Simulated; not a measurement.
**ZrSi (triplet): correlated methods under varied settings**

What do other methods and options give for ZrSi (triplet) at this geometry, and how long do they take?

Program: an electronic-structure code, Gaussian basis. Level of theory: the settings change from run to run. These are calculated values, not measurements.

18 further runs of the same task are left out: 7 for a known fault of the program, 3 that didn't finish, 8 set aside as unsound or not needed.

**1. The system**

The geometry is a PBE0/def2-TZVP stationary point (not a proven minimum) of the parent state, kept for this charge and spin. No spin-orbit coupling is included. Elements past krypton take def2 core potentials.

2 atoms, charge 0, spin multiplicity 3.

Atoms are counted from 1 here; the program's logs count them from 0.

Bond lengths: Zr1–Si2 2.309 Å.

Coordinates:

```xyz
2
SiZr
Zr    0.0000    0.0000    0.0000
Si    0.0000    0.0000    2.3089
```

**2. MP2 on ROHF/def2-SVP**

in.yaml

```yaml
crystal:
  periodic: [false, false, false]
  atoms:
    - {symbol: Zr, position_ang: [0.000000, 0.000000, 0.000000]}
    - {symbol: Si, position_ang: [0.000000, 0.000000, 2.308942]}
basis:
  gaussian: {orbitals: def2-SVP}
magnetization: {spin_polarized: false, initial_magnetization: 2}
correlation: {method: mp2, electrons: outside_noble_gas}
output: {forces: true}
```

On the command line:

```sh
$ dft run in.yaml --threads 1 --pin off --events-out ev --progress --plain --max-ram 2393MiB
```

What it wrote, shortened:

```text
Functional definition: HF
  name "HF"
  cite "Fock, Z. Phys. 61, 126 (1930) doi:10.1007/BF01340294"
  parent pbe
[...]
496 factors; integrals over basis functions are off by at most 8.3e-4 eV
[...]
mean field -9120.49959217 eV, -335.1721779154 hartree, gradient 2.4e-6 eV, S^2 2.000000; 17 other end points of the search recorded, 0 dependent functions left out
unrestricted determinant -9121.33284221 eV, -335.2027992898 hartree, S^2 3.3250
9 core orbitals not correlated: weight in the atoms' cores, before any rotation towards them, 0.997 or more for the frozen orbitals, at most 0.002 for the correlated occupied ones
reference -9120.49959217 eV, -335.1721779154 hartree; 5, 3 occupied and 35, 37 virtual orbitals, 496 factors
second order -4.49873766 eV of doubles, -0.04099843 eV of singles
[...]
Total energy: -9125.03932826 eV, -335.3390101398 hartree
Atom 0 at     0.000000     0.000000     0.000000 Å, force    -0.000000    -0.000000    -1.651627 eV/Å
Atom 1 at     0.000000     0.000000     2.308942 Å, force     0.000000     0.000000     1.651627 eV/Å
Dipole moment:     0.000000    -0.000000    -0.588089 e Å
```

It took 4.2 s on 1 thread of Arm Neoverse V1, shared host.

**3. MP2 on UHF/def2-SVP**

in.yaml

```yaml
crystal:
  periodic: [false, false, false]
  atoms:
    - {symbol: Zr, position_ang: [0.000000, 0.000000, 0.000000]}
    - {symbol: Si, position_ang: [0.000000, 0.000000, 2.308942]}
basis:
  gaussian: {orbitals: def2-SVP, point_charges: [{charge: 0.50, position_ang: [4.816, -0.182, 0.373]}]}
magnetization: {spin_polarized: true, initial_magnetization: 2}
correlation: {method: mp2, electrons: all}
scf: {lower_state_search: light}
```

Launched as before.

What it wrote, shortened:

```text
Functional definition: HF
  name "HF"
  cite "Fock, Z. Phys. 61, 126 (1930) doi:10.1007/BF01340294"
  parent pbe
[...]
496 factors; integrals over basis functions are off by at most 8.3e-4 eV
[...]
mean field -9121.44643398 eV, -335.2069737103 hartree, gradient 2.7e-10 eV, S^2 3.467451; 26 other end points of the search recorded, 0 dependent functions left out
reference -9121.44643398 eV, -335.2069737103 hartree; 14, 12 occupied and 35, 37 virtual orbitals, 496 factors
second order -6.49768292 eV of doubles, -0.00000000 eV of singles
Total energy: -9127.94411690 eV, -335.4457591532 hartree
```

Wall time 13 s (1 thread of Arm Neoverse V1, shared host).

From the report: ⟨S²⟩ of the determinant 3.467 (pure triplet: 2.00). The determinant is far from a pure spin state, so its energy mixes those of several spin states (harmless only where they are near-degenerate, as at dissociation).

**4. BCCD(T)/def2-SVP**

in.yaml

```yaml
crystal:
  periodic: [false, false, false]
  atoms:
    - {symbol: Zr, position_ang: [0.000000, 0.000000, 0.000000]}
    - {symbol: Si, position_ang: [0.000000, 0.000000, 2.308942]}
basis:
  gaussian: {orbitals: def2-SVP}
magnetization: {spin_polarized: true, initial_magnetization: 2}
hamiltonian: {xc: {name: PBE0}}
correlation: {method: bccd_t, electrons: valence}
scf: {lower_state_search: full}
output: {forces: true}
```

The command is unchanged.

What it wrote, shortened:

```text
Functional definition: PBE0
  name "PBE0"
  cite "Adamo & Barone, J. Chem. Phys. 110, 6158 (1999) doi:10.1063/1.478522"
  cite "Perdew, Burke & Ernzerhof, Phys. Rev. Lett. 77, 3865 (1996) doi:10.1103/PhysRevLett.77.3865"
  parent pbe
[...]
496 factors; integrals over basis functions are off by at most 8.3e-4 eV
[...]
mean field -9146.27082789 eV, -336.1192533600 hartree, gradient 1.2e-6 eV, S^2 2.085168; 20 other end points of the search recorded, 0 dependent functions left out
5 core orbitals not correlated: weight in the atoms' cores, before any rotation towards them, 1.000 or more for the frozen orbitals, at most 0.000 for the correlated occupied ones
reference -9120.34672941 eV, -335.1665603126 hartree; 9, 7 occupied and 35, 37 virtual orbitals, 496 factors
second order -8.94682730 eV of doubles, -0.19862105 eV of singles
cycle   1  -8.15674204 eV  change    9.7e-1 eV  update   1.9e-1
[...]
cycle   9  -8.78834051 eV  change   -3.8e-9 eV  update   1.0e-8
perturbative correction -0.58762732 eV, -0.0215949059 hartree
[...]
Total energy: -9129.72269724 eV, -335.5111207754 hartree
Atom 0 at     0.000000     0.000000     0.000000 Å, force     0.000000    -0.000000    -1.954202 eV/Å
Atom 1 at     0.000000     0.000000     2.308942 Å, force    -0.000000    -0.000000     1.954202 eV/Å
Dipole moment:     0.000000     0.000000    -0.492181 e Å
```

It took 75 s on 1 thread of Arm Neoverse V1, shared host; peak memory 0.31 GiB.

From the report: ⟨S²⟩ of the determinant 2.085 (pure triplet: 2.00); correlation -9.3760 eV; largest double amplitude 0.09.

**5. All runs side by side**

```csv
level,correlated,functions,energy (eV),time
MP2 on ROHF/def2-SVP,outside noble gas,49,-9125.0393,4.2 s
MP2 on UHF/def2-SVP (beside a point charge),all,49,-9127.9441,13 s
BCCD(T)/def2-SVP (on PBE0 orbitals),valence,49,-9129.7227,75 s
```

**6. Outcome**

```
quantity                                      value
    runs                                          3
quickest                MP2 on ROHF/def2-SVP, 4.2 s
 slowest  BCCD(T)/def2-SVP (on PBE0 orbitals), 75 s
```

What this shows: Total energies in different bases, with other cores or another treatment of relativity can't be set against each other. BCCD(T)/def2-SVP (on PBE0 orbitals) took 18 times as long as MP2 on ROHF/def2-SVP; the jobs differ in more than the method.
